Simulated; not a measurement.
# CuSe (P6_3/mmc): seeking the equilibrium cell, part 2 of 4

Where does the pressure of CuSe (P6_3/mmc) vanish?

DFT r²SCAN, scalar-relativistic, plane waves, PAW. Earlier steps stand in the parts before.

## Step 3: Another level, run 2

A COD entry behind a cell of this session may itself be a prediction, so a difference from it is no test against experiment.

Input file input.yaml:

```yaml
crystal:
  lattice:
    - [4.0245227412, 0.0, 0.0]
    - [-2.0122613706, 3.485338932, 0.0]
    - [0.0, 0.0, 17.5627122793]
  atoms:
    - { symbol: Cu, position: [0.3333333333, 0.6666666667, 0.1078841906], spin: 1.0 }
    - { symbol: Cu, position: [0.6666666667, 0.3333333333, 0.6078841906], spin: 1.0 }
    - { symbol: Cu, position: [0.3333333333, 0.6666666667, 0.3921158094], spin: 1.0 }
    - { symbol: Cu, position: [0.6666666667, 0.3333333333, 0.8921158094], spin: 1.0 }
    - { symbol: Cu, position: [0.3333333333, 0.6666666667, 0.75], spin: 1.0 }
    - { symbol: Cu, position: [0.6666666667, 0.3333333333, 0.25], spin: 1.0 }
    - { symbol: Se, position: [0.0, 0.0, 0.0694154472] }
    - { symbol: Se, position: [0.0, 0.0, 0.5694154472] }
    - { symbol: Se, position: [0.0, 0.0, 0.4305845528] }
    - { symbol: Se, position: [0.0, 0.0, 0.9305845528] }
    - { symbol: Se, position: [0.3333333333, 0.6666666667, 0.25] }
    - { symbol: Se, position: [0.6666666667, 0.3333333333, 0.75] }
basis:
  ecutwfc: 500
  ecutrho_ratio: 4
kpoints:
  mp_grid: { grid: [8, 8, 2] }
hamiltonian:
  xc: r2scan
scf:
  occupations: { method: gaussian, width: 0.05 }
output:
  forces: true
  stress: true
  eigenvalues: true
  populations: true
magnetization:
  spin_polarized: true
relax:
  f_tol: 0.02
  max_steps: 40
  cell: { stress_tol: 0.2, fix: [volume] }
```

Command:

```
$ dft run input.yaml --threads 8 --pin off --max-ram 22528MiB --backend cpu --events-out ev --progress --plain --runs-dir out
```

The program printed:

```text
Warning: RAYON_NUM_THREADS=8 ignored (pool sized by the plan → 8); use --threads N
Engine: dft, aarch64-unknown-linux-gnu
Pseudopotentials: kind: paw
Pseudopotential: Cu, paw, valence charge 19, recommended cutoff 500 eV (meta_gga), Cu.paw
Pseudopotential: Se, paw, valence charge 16, recommended cutoff 500 eV (meta_gga), Se.paw
Functional definition: r2SCAN
  parameter k0 = 0.174
  parameter k1 = 0.065
  parameter a1 = 4.9479
  exchange = r2scan_x(k0 = k0, k1 = k1, a1 = a1)
  correlation = r2scan_c
Crystal: 12 atoms, lattice volume = 246.349 Å³
Basis set: ecut = 500 eV, 6311 PW (Γ), exchange–correlation on 120×120×540 points (64 copies of the dense FFT grid, shifted against one another)
Bands: 130, of which v1, the nominal top of the filled ones, is band 105 counted from 1 (104 counted from 0)
Symmetry: 24 space group operations
Space group: P63/mmc (ITA 194), of the structure as read, at distance tolerance 6.3e-5 Å
Magnetic group: BNS 194.263 (UNI 1493), of the structure as read, at distance tolerance 6.3e-5 Å
k-points: 20 of 128
Non-local potential: Cu, projectors of the file, l = 0: 3, l = 1: 2, l = 2: 3, l = 3: 1
Non-local potential: Se, projectors of the file, l = 0: 2, l = 1: 2, l = 2: 3, l = 3: 1
PAW form: soft (Blöchl's): semilocal exchange-correlation on the pseudo side does not see the compensation charge
PAW frozen core: Cu, regenerated for the run's functional (the file was generated under x = pbe(κ = 0.804, μ = 0.2195149727645171), c = pbe(β = 0.06672455060314922))
PAW frozen core: Se, regenerated for the run's functional (the file was generated under x = pbe(κ = 0.804, μ = 0.2195149727645171), c = pbe(β = 0.06672455060314922))
PAW one-centre angular grid: Cu, 590 points (default); XC on 160 Gauss nodes
PAW one-centre angular grid: Se, 590 points (default); XC on 160 Gauss nodes
Initial density: superposition of atomic densities (chi_scale 0.1, normalization cell)
Starting moments: Σ|m| = 6 μB on 6 of 12 sites
Initial wavefunctions: pseudopotential atomic-orbital guess
Functional: x = r2scan, c = r2scan; τ floored in thin density (d = 2e-4 eV/Å³)
SCF iter   1: F=—  HF=-72660.018206 eV  |F-HF|=—  |Δ(HF+E_count)|=         —  Δρ=9.75e-2 (↑9.75e-2 ↓2.00e-2)  dr2=2.27e1  dr2_τ=8.21e-2  dr2_m=4.76e0  M=1.707 μB ∫|m|=2.557 μB  β_m=0.30  ethr=3.10e-3  ⟨swp⟩=5.4  Hψ=17287  notcnv=0  defer=43
preconditioner: auto → Kerker (q_TF=auto, 2.657 Å⁻¹)  [metal: Δε(μ)=0.010 eV  Ē_g=9.714 eV  σ=0.050 eV  W_gap=0.11  n_scr=80 (ndim 8)  ℏωp=23.9 eV  f_vac=0.085  D(μ)=10.34/eV (n_scr^D=80)]
spin=Collinear: Kerker preconditioning applied to the charge; magnetization (m = ρ↑ − ρ↓) channel mixes plain (no charge-response kernel on spin).
SCF iter   2: F=—  HF=-72658.076563 eV  |F-HF|=—  |Δ(HF+E_count)|=    1.94e0  Δρ=4.98e-2 (↑4.56e-2 ↓4.98e-2)  dr2=1.71e0  dr2_τ=5.55e-2  dr2_m=4.66e0  M=1.140 μB ∫|m|=1.518 μB  β_m=0.30  ethr=3.10e-3  ⟨swp⟩=2.2  Hψ=8782  notcnv=0  defer=724  κ⁻¹=1.0e0(r=1)
SCF iter   3: F=—  HF=-72657.965275 eV  |F-HF|=—  |Δ(HF+E_count)|=   1.11e-1  Δρ=4.29e-2 (↑4.29e-2 ↓3.05e-2)  dr2=1.71e0  dr2_τ=1.90e-2  dr2_m=2.78e0  M=0.847 μB ∫|m|=1.255 μB  β_m=0.30  ethr=8.15e-4  ⟨swp⟩=2.1  Hψ=7641  notcnv=0  defer=734  κ⁻¹=4.5e-2(r=2)
SCF iter   4: F=—  HF=-72657.999416 eV  |F-HF|=—  |Δ(HF+E_count)|=   3.41e-2  Δρ=3.24e-2 (↑3.24e-2 ↓2.57e-2)  dr2=6.68e-1  dr2_τ=1.29e-2  dr2_m=1.79e0  M=0.615 μB ∫|m|=0.978 μB  β_m=0.30  ethr=8.15e-4  ⟨swp⟩=2.0  Hψ=4739  notcnv=0  defer=734  κ⁻¹=5.1e-3(r=3)
SCF iter   5: F=—  HF=-72658.051785 eV  |F-HF|=—  |Δ(HF+E_count)|=   5.24e-2  Δρ=2.77e-2 (↑1.96e-2 ↓2.77e-2)  dr2=1.44e-1  dr2_τ=8.26e-3  dr2_m=1.25e0  M=0.347 μB ∫|m|=0.676 μB  β_m=0.30  ethr=3.18e-4  ⟨swp⟩=2.2  Hψ=7388  notcnv=0  defer=739  κ⁻¹=2.5e-4(r=4)
SCF iter   6: F=—  HF=-72658.204600 eV  |F-HF|=—  |Δ(HF+E_count)|=   1.53e-1  Δρ=2.34e-2 (↑1.38e-2 ↓2.34e-2)  dr2=2.00e-1  dr2_τ=4.77e-3  dr2_m=7.73e-1  M=0.225 μB ∫|m|=0.516 μB  β_m=0.35  ethr=6.87e-5  ⟨swp⟩=2.1  Hψ=6286  notcnv=0  defer=745
Mixer restart at iter 6: flushing history
spin-set hold released at iteration 6 (site moments contracting): the magnetisation degrees of freedom join the quasi-Newton model from the next iteration; the mixer history was flushed
SCF iter   7: F=—  HF=-72658.249436 eV  |F-HF|=—  |Δ(HF+E_count)|=   4.48e-2  Δρ=1.52e-2 (↑1.13e-2 ↓1.52e-2)  dr2=5.63e-2  dr2_τ=2.60e-3  dr2_m=3.95e-1  M=0.170 μB ∫|m|=0.421 μB  β_m=0.41  ethr=6.87e-5  ⟨swp⟩=2.0  Hψ=5369  notcnv=0  defer=745  κ⁻¹=1.0e0(r=1)
SCF iter   8: F=—  HF=-72658.290991 eV  |F-HF|=—  |Δ(HF+E_count)|=   4.16e-2  Δρ=3.53e-3 (↑2.09e-3 ↓3.53e-3)  dr2=1.43e-2  dr2_τ=1.64e-4  dr2_m=1.68e-2  M=0.063 μB ∫|m|=0.200 μB  β_m=0.30  ethr=2.68e-5  ⟨swp⟩=2.0  Hψ=7717  notcnv=0  defer=745  κ⁻¹=5.8e-2(r=2)
SCF iter   9: F=—  HF=-72658.297540 eV  |F-HF|=—  |Δ(HF+E_count)|=   6.55e-3  Δρ=8.00e-4 (↑8.00e-4 ↓4.44e-4)  dr2=4.15e-3  dr2_τ=5.93e-6  dr2_m=2.82e-4  M=0.028 μB ∫|m|=0.122 μB  β_m=0.30  ethr=6.80e-6  ⟨swp⟩=1.7  Hψ=6168  notcnv=0  defer=741  κ⁻¹=2.4e-3(r=3)
SCF iter  10: F=—  HF=-72658.304101 eV  |F-HF|=—  |Δ(HF+E_count)|=   6.56e-3  Δρ=6.62e-4 (↑6.62e-4 ↓4.40e-4)  dr2=2.69e-3  dr2_τ=4.29e-6  dr2_m=1.22e-4  M=0.019 μB ∫|m|=0.090 μB  β_m=1.20  ethr=1.97e-6  ⟨swp⟩=2.0  Hψ=7182  notcnv=0  defer=741  κ⁻¹=7.0e-4(r=4)
SCF iter  11: F=—  HF=-72658.310761 eV  |F-HF|=—  |Δ(HF+E_count)|=   6.66e-3  Δρ=5.92e-4 (↑4.76e-4 ↓5.92e-4)  dr2=2.61e-3  dr2_τ=3.56e-6  dr2_m=1.29e-5  M=-0.010 μB ∫|m|=0.025 μB  β_m=0.30  ethr=1.28e-6  ⟨swp⟩=2.0  Hψ=8836  notcnv=0  defer=741  κ⁻¹=7.5e-5(r=5)
SCF iter  12: F=—  HF=-72658.310378 eV  |F-HF|=—  |Δ(HF+E_count)|=   3.84e-4  Δρ=4.69e-4 (↑3.24e-4 ↓4.69e-4)  dr2=1.60e-3  dr2_τ=1.78e-6  dr2_m=1.69e-5  M=-0.010 μB ∫|m|=0.027 μB  β_m=0.33  ethr=1.24e-6  ⟨swp⟩=1.1  Hψ=4783  notcnv=0  defer=735  κ⁻¹=2.6e-5(r=6)
SCF iter  13: F=—  HF=-72658.311010 eV  |F-HF|=—  |Δ(HF+E_count)|=   6.33e-4  Δρ=4.87e-4 (↑4.87e-4 ↓4.77e-4)  dr2=1.42e-3  dr2_τ=2.14e-6  dr2_m=1.19e-5  M=0.002 μB ∫|m|=0.006 μB  β_m=0.30  ethr=7.62e-7  ⟨swp⟩=2.0  Hψ=8657  notcnv=0  defer=735  κ⁻¹=1.9e-6(r=7)
SCF iter  14: F=—  HF=-72658.311123 eV  |F-HF|=—  |Δ(HF+E_count)|=   1.13e-4  Δρ=3.15e-4 (↑3.15e-4 ↓2.83e-4)  dr2=5.62e-4  dr2_τ=9.16e-7  dr2_m=6.31e-6  M=-0.001 μB ∫|m|=0.013 μB  β_m=0.66  ethr=6.76e-7  ⟨swp⟩=1.5  Hψ=4542  notcnv=0  defer=735  κ⁻¹=1.0e-6(r=8)
SCF iter  15: F=—  HF=-72658.310995 eV  |F-HF|=—  |Δ(HF+E_count)|=   1.28e-4  Δρ=6.30e-5 (↑6.30e-5 ↓4.50e-5)  dr2=2.46e-5  dr2_τ=8.77e-8  dr2_m=4.13e-6  M=-0.004 μB ∫|m|=0.013 μB  β_m=0.88  ethr=2.68e-7  ⟨swp⟩=1.5  Hψ=5333  notcnv=0  defer=735  κ⁻¹=1.6e-6(r=8)
SCF iter  16: F=—  HF=-72658.311223 eV  |F-HF|=—  |Δ(HF+E_count)|=   2.27e-4  Δρ=1.12e-4 (↑8.55e-5 ↓1.12e-4)  dr2=5.34e-5  dr2_τ=1.01e-7  dr2_m=4.71e-7  M=-0.002 μB ∫|m|=0.006 μB  β_m=0.44  ethr=1.17e-8  ⟨swp⟩=2.0  Hψ=8559  notcnv=0  defer=735  κ⁻¹=1.4e-5(r=8)
SCF iter  17: F=—  HF=-72658.311289 eV  |F-HF|=—  |Δ(HF+E_count)|=   6.61e-5  Δρ=2.50e-5 (↑2.50e-5 ↓1.91e-5)  dr2=2.58e-6  dr2_τ=1.26e-8  dr2_m=3.10e-7  M=0.001 μB ∫|m|=0.001 μB  β_m=0.36  ethr=1.17e-8  ⟨swp⟩=2.0  Hψ=8636  notcnv=0  defer=735  κ⁻¹=6.3e-5(r=8)
SCF iter  18: F=—  HF=-72658.311284 eV  |F-HF|=—  |Δ(HF+E_count)|=   4.95e-6  Δρ=4.01e-5 (↑4.01e-5 ↓2.38e-5)  dr2=5.92e-6  dr2_τ=1.12e-8  dr2_m=2.97e-7  M=0.001 μB ∫|m|=0.004 μB  β_m=0.30  ethr=1.23e-9  ⟨swp⟩=2.0  Hψ=8520  notcnv=0  defer=735  κ⁻¹=6.1e-6(r=8)
SCF iter  19: F=—  HF=-72658.311290 eV  |F-HF|=—  |Δ(HF+E_count)|=   6.64e-6  Δρ=8.14e-6 (↑8.14e-6 ↓8.03e-6)  dr2=5.56e-8  dr2_τ=1.25e-9  dr2_m=1.31e-7  M=0.001 μB ∫|m|=0.003 μB  β_m=0.30  ethr=4.76e-11  ⟨swp⟩=8.1  Hψ=27074  notcnv=0  κ⁻¹=1.7e-6(r=8)
SCF iter  20: F=—  HF=-72658.311296 eV  |F-HF|=—  |Δ(HF+E_count)|=   5.42e-6  Δρ=6.60e-6 (↑6.60e-6 ↓5.81e-6)  dr2=3.85e-8  dr2_τ=1.46e-9  dr2_m=8.04e-8  M=0.000 μB ∫|m|=0.002 μB  β_m=0.47  ethr=2.65e-11  ⟨swp⟩=4.4  Hψ=18874  notcnv=0  κ⁻¹=9.7e-7(r=8)
SCF iter  21: F=—  HF=-72658.311297 eV  |F-HF|=—  |Δ(HF+E_count)|=   7.81e-7  Δρ=2.97e-6 (↑2.97e-6 ↓2.55e-6)  dr2=7.77e-8  dr2_τ=2.74e-10  dr2_m=4.43e-9  M=-0.000 μB ∫|m|=0.000 μB  β_m=0.31  ethr=1.83e-11  ⟨swp⟩=5.0  Hψ=20640  notcnv=0  κ⁻¹=4.2e-6(r=8)
SCF iter  22: F=—  HF=-72658.311297 eV  |F-HF|=—  |Δ(HF+E_count)|=   2.35e-7  Δρ=1.83e-6 (↑1.13e-6 ↓1.83e-6)  dr2=1.83e-8  dr2_τ=3.36e-11  dr2_m=1.81e-9  M=-0.000 μB ∫|m|=0.000 μB  β_m=0.50  ethr=1.83e-11  ⟨swp⟩=3.0  Hψ=13705  notcnv=0  κ⁻¹=1.4e-6(r=8)
SCF iter  23: F=—  HF=-72658.311297 eV  |F-HF|=—  |Δ(HF+E_count)|=   1.09e-9  Δρ=5.85e-7 (↑5.85e-7 ↓5.43e-7)  dr2=1.36e-9  dr2_τ=6.07e-12  dr2_m=2.36e-10  M=-0.000 μB ∫|m|=0.000 μB  β_m=0.30  ethr=8.70e-12  ⟨swp⟩=3.0  Hψ=12494  notcnv=0  κ⁻¹=6.4e-7(r=8)
SCF iter  24: F=-72658.311297 eV  HF=-72658.311297 eV  |F-HF|=5.97e-10  |Δ(HF+E_count)|=   5.88e-9  Δρ=3.52e-7 (↑3.52e-7 ↓2.06e-7)  dr2=4.57e-10  dr2_τ=1.21e-12  dr2_m=7.18e-11  M=-0.000 μB ∫|m|=0.000 μB  ethr=1.00e-12  ⟨swp⟩=2.0  Hψ=9532  notcnv=0
WARN: the starting moments were not kept: the SCF closed with an absolute magnetisation of 2.2e-5 μB, where they sum to 6 μB in size (6 sites). That is at most 0.1 of that sum. Measured as dr2_m measures the in/out step, that magnetisation stands 5.4e-11 eV from none, at or under the dr2_threshold of 1.0e-7 eV: it is no larger than a step whose dr2_m would equal this threshold. The system may hold no moment; this SCF shows only that its start led to no more than that. To try another start: raise the starting moments (crystal.atoms[].spin, magnetization.per_species, magnetization.initial_magnetization, or on a non-collinear deck that types none of these the spinor_matrix: blocks that start its atoms; where the total moment is fixed, keep their sum and leave initial_magnetization as it is; typed ones take the place of any that the run laid by itself, positive ones on a crystal's lanthanoids without a Hubbard term where scf.initial_density.shell_occupations: [] is typed) or, if the notice of its spin-set hold's release reads "site moments contracting" or "site moments show no strong build", lengthen the hold (scf.mixing.spin_hold: { on: { confirm: 4 } }). Each may lead to a state that holds a moment. A second SCF, from the converged charge density, with the starting moments and any scf.initial_density.shell_occupations laid on it anew, would have followed, and was not run: the deck does not ask for one (magnetization.retry_lost_moments is false, the default). To let it run, set magnetization.retry_lost_moments: true and run the deck again, where that key's refused combinations let it; where memory then withholds it, that run's warning says so.
SCF 1 converged in 24 iterations: F = -72658.311297 eV  dr2 = 4.57e-10
relax step   1: F+E_penalty+E_count = -72658.31129678 eV  Δ(F+E_penalty+E_count) = +0.000e0 eV  max|allowed force component| = 1.525e-1 eV/Å  Δτ_max = 0.0000 Å  P = -2.238 GPa  Ω = 246.349 Å³  fix = [volume]  reactions: volume -2.238 GPa  (24 SCF iters, dr2 threshold 1.00e-7 eV, accepted)
[... 16 lines left out ...]
relax step   2: F+E_penalty+E_count = -72658.31446174 eV  Δ(F+E_penalty+E_count) = -3.165e-3 eV  max|allowed force component| = 2.191e-2 eV/Å  Δτ_max = 0.0092 Å  P = -2.164 GPa  Ω = 246.349 Å³  energy of the carried Pulay correction = +1.544e-15 eV  fix = [volume]  reactions: volume -2.164 GPa  (8 SCF iters, dr2 threshold 1.20e-6 eV, accepted)
[... 13 lines left out ...]
relax step   3: F+E_penalty+E_count = -72658.31452481 eV  Δ(F+E_penalty+E_count) = -6.307e-5 eV  max|allowed force component| = 1.840e-3 eV/Å  Δτ_max = 0.0015 Å  P = -2.150 GPa  Ω = 246.349 Å³  energy of the carried Pulay correction = +4.414e-15 eV  fix = [volume]  reactions: volume -2.150 GPa  (8 SCF iters, dr2 threshold 3.00e-8 eV, accepted)
[... 11 lines left out ...]
relax step   4: F+E_penalty+E_count = -72658.31450916 eV  Δ(F+E_penalty+E_count) = +1.565e-5 eV  max|allowed force component| = 1.847e-3 eV/Å  Δτ_max = 0.0000 Å  P = -2.150 GPa  Ω = 246.349 Å³  fix = [volume]  reactions: volume -2.150 GPa  stress off target by 8.41e-3 GPa on what of the cell is left free  SCF on the basis re-selected at this cell (its energy is not comparable with the rows above)  (4 SCF iters)
basis re-selected at this cell: Δ(F+E_penalty+E_count) = +1.565e-5 eV, ΔP = +0.000 GPa vs the last step (what re-selecting the basis moved, of the pressure what is left beyond the Pulay correction that the steps carried, after the strain that the cell walked since its last selection, with what the two solves' SCF thresholds leave and, on support functions, any second-order correction that the steps lacked; it is no measure of the basis error at this ecutwfc). This SCF's stress stands 8.41e-3 GPa from its target on what of the cell is left free (relax.cell.stress_tol is 2.00e-1 GPa) and its largest allowed force component is 1.85e-3 eV/Å (relax.f_tol is 2.00e-2 eV/Å): within both
SCF converged after 4 iterations
Stability not checked: this state was not tested for a lower state beside it, because the mixer in use, unlike msr1, does not test its closes by its own steps (another_mixer; see scf.mixing.algorithm and scf.lower_state_search)
Magnetization: -0.0000 μB (105.0000 up, 105.0000 down)
Absolute magnetization: 0.0000 μB (∫|ρ↑−ρ↓|, with the PAW one-centre terms)
Spin contamination: 0.0000 ħ² per cell (⟨S²⟩ above its minimum at these occupations)
Per-site moments (μB) at R_I (Å): [(-1.0885587407925869e-9, 0.9987080904867855), (-1.0885587174431737e-9, 0.998708090486785), (-1.0885587938348019e-9, 0.9987080904867855), (-1.0885584909612886e-9, 0.9987080904867855), (-2.561384162971803e-8, 0.9580272504059472), (-2.5613841618493362e-8, 0.9580272504059472), (-5.426785608207955e-9, 0.9978354257679511), (-5.426785468511753e-9, 0.997835425767953), (-5.426785542763777e-9, 0.997835425767953), (-5.4267856490201515e-9, 0.9978354257679511), (1.4702057359695474e-8, 0.9580272504059472), (1.4702056995523934e-8, 0.9580272504059472)]
Free energy (F): -72658.314509 eV
Harris-Foulkes:  -72658.314509 eV  (|F-HF|=2.08e-8)
Internal energy: -72658.311546 eV  (E = F + TS)
E sigma→0 (E₀):  -72658.313028 eV
Entropy (-TS):   -0.002963 eV (-0.247 meV/atom)
Fermi energy:    9.007724 eV
--- Per-component energies (eV) ---
  E_band       = -5422.250060
  E_kinetic    = 2503.166025
  E_local      = -46300.160860  (includes V_loc(G=0)·N_el)
  E_nonlocal   = -1147.769481
  E_hartree    = 21294.789747
  E_xc         = -1080.852150
  E_vxc        = -1364.761984  (∫ρ·V_xc dr)
  E_paw        = -21662.493643  (= ΣΔE_a)
  E_vpaw       = -1785.454269  (= ΣTr[D̂ρ^β])
  E_aug_tail   = -0.000377  (compensation charges beyond the density's cutoff)
  E_vtau       = 83.151121  (kinetic-family band-sum trace: ∫τ·v_τ [+ j·A + Jᵃ·Aᵃ] dr)
  E_ewald      = -26252.595537
  E_core_change = -12.395269  (= ΣΔE_core)
  E_smearing   = -0.002963  (= −TS)
  E_closure    = -0.000000  (closes the sum)
  Σ components = -72658.314509   (vs F -72658.314509, Δ=0.00e0)
--- Forces (eV/Å), atoms counted from 1 ---
  atom   1  Cu    -0.00000000    -0.00000000     0.00184728
  atom   2  Cu     0.00000000     0.00000000     0.00184728
  atom   3  Cu     0.00000000    -0.00000000    -0.00184728
  atom   4  Cu    -0.00000000     0.00000000    -0.00184728
  atom   5  Cu    -0.00000000     0.00000000    -0.00000000
  atom   6  Cu     0.00000000    -0.00000000     0.00000000
  atom   7  Se    -0.00000000     0.00000000    -0.00025102
  atom   8  Se     0.00000000    -0.00000000    -0.00025102
  atom   9  Se    -0.00000000     0.00000000     0.00025102
  atom  10  Se    -0.00000000    -0.00000000     0.00025102
  atom  11  Se    -0.00000000     0.00000000    -0.00000000
  atom  12  Se     0.00000000    -0.00000000     0.00000000
  max |Σ_I F_I| component: 2.78e-17 eV/Å
--- Stress (GPa, compression-positive) ---
       -2.146128       0.000000       0.000000
       -0.000000      -2.146128      -0.000000
        0.000000      -0.000000      -2.158743
  P = ⅓ Tr σ = -2.1503 GPa (-21.503 kbar)
--- Band table (eV; the first three rows and the last of 40) ---
  k-point 0 ↑: bands = ["-106.7811", "-106.7811", "-106.7811", "-106.7811", "-106.7192", "-106.7192", "-62.6456", "-62.6456", "-62.6456", "-62.6456", "-62.6456", "-62.6456", "-62.6456", "-62.6456", "-62.6282", "-62.6282", "-62.6282", "-62.6282", "-62.5878", "-62.5877", "-62.5877", "-62.5877", "-62.4397", "-62.4397", "-40.2344", "-40.2344", "-40.1636", "-40.1636", "-40.1494", "-40.1494", "-40.1494", "-40.1494", "-40.1278", "-40.1278", "-40.1278", "-40.1278", "-39.9795", "-39.9795", "-39.9795", "-39.9795", "-39.9774", "-39.9774", "-39.9774", "-39.9774", "-39.5265", "-39.5265", "-39.5175", "-39.5175", "-39.5175", "-39.5175", "-39.5142", "-39.5142", "-39.5142", "-39.5142", "-6.4402", "-6.4064", "-5.2736", "-5.1360", "-4.1247", "-3.9836", "2.8486", "3.3638", "4.2728", "4.7205", "4.7205", "4.7208", "4.7208", "4.8330", "4.8439", "4.8439", "4.8461", "4.8461", "5.4185", "5.4185", "5.4241", "5.4241", "6.7210", "6.7210", "6.7489", "6.7489", "6.7576", "6.8123", "6.8123", "6.8164", "6.8389", "6.8389", "6.8463", "6.9320", "6.9325", "6.9325", "6.9418", "6.9418", "7.4453", "8.3571", "8.5813", "8.5813", "8.6226", "8.6226", "9.4000", "9.4000", "9.4676", "9.6880", "9.6880", "9.7236", "9.7236", "9.9895", "9.9895", "11.1518", "11.2244", "11.3428", "11.8253", "12.3030", "12.9116", "13.5556", "14.8739", "15.3810", "15.3810", "15.6123", "15.6123", "15.7983", "15.7983", "16.0586", "16.0586", "16.0641", "16.0641", "16.1767", "16.7497", "16.7497", "17.1266", "18.1106"]
[... 3 lines left out ...]
--- Relaxed structure (3 steps of the walk, 3 accepted, 1 SCFs on fresh bases) ---
  F+E_penalty+E_count = -72658.31450916 eV   max|allowed force component| = 1.847e-3 eV/Å   (the final SCF, on the basis selected at the relaxed cell)
  cell:  # Å, volume = 246.3491 Å³
    - [4.0226712066390595, 0.0, -4.12144922105584e-34]
    - [-2.0113356033195298, 3.483735456021627, 2.9683924299257733e-20]
    - [-1.7985692092631838e-33, 1.4957805595399273e-19, 17.57888335112072]
  atoms:
    - { symbol: Cu, position: [0.33333333333333337, 0.6666666666666667, 0.1077126140239069] }
    - { symbol: Cu, position: [0.6666666666666666, 0.33333333333333337, 0.607712614023907] }
    - { symbol: Cu, position: [0.33333333333333337, 0.6666666666666667, 0.3922873859760932] }
    - { symbol: Cu, position: [0.6666666666666666, 0.33333333333333337, 0.8922873859760931] }
    - { symbol: Cu, position: [0.33333333333333337, 0.6666666666666667, 0.75] }
    - { symbol: Cu, position: [0.6666666666666666, 0.33333333333333337, 0.25] }
    - { symbol: Se, position: [-2.850589542733958e-20, -5.701179085468055e-20, 0.06880399975475267] }
    - { symbol: Se, position: [-2.850589542733725e-20, -5.701179085467385e-20, 0.5688039997547528] }
    - { symbol: Se, position: [2.850589542733803e-20, 5.701179085467415e-20, 0.4311960002452474] }
    - { symbol: Se, position: [2.8505895427339415e-20, 5.7011790854681e-20, 0.9311960002452474] }
    - { symbol: Se, position: [0.33333333333333337, 0.6666666666666667, 0.25] }
    - { symbol: Se, position: [0.6666666666666666, 0.33333333333333337, 0.75] }
--- Löwdin populations: 12 sites ---
  site symbol       q [e]    m [muB]
     0     Cu     18.3718    -0.0000
     1     Cu     18.3718    -0.0000
     2     Cu     18.3718    -0.0000
     3     Cu     18.3718    -0.0000
     4     Cu     18.4078    -0.0000
     5     Cu     18.4078    -0.0000
     6     Se     16.3275    -0.0000
     7     Se     16.3275    -0.0000
     8     Se     16.3275    -0.0000
     9     Se     16.3275    -0.0000
    10     Se     16.7358     0.0000
    11     Se     16.7358     0.0000
  spilling = 0.004360 (of n_electrons = 210.000000)
```

Run time: 2.2 min. Hardware: 8 threads of Arm Neoverse V1, shared host; peak memory 2.9 GiB.

Step by step:

```csv
step,energy from step 1 (meV/atom),largest force component (eV/Å),pressure (GPa),volume (Å³/atom)
1,0.0,0.152,-2.24,20.529
2,-0.3,0.022,-2.16,20.529
3,-0.3,0.002,-2.15,20.529
4,-0.3,0.002,-2.15,20.529
```

Step 1 is the start. Step 4 repeats the geometry before it on a plane-wave basis chosen anew for the final cell, which leaves the energy as it was.

In short: volume 20.529 Å³/atom, pressure -2.15 GPa, no gap, no moment left.

[end of part 2 of 4]
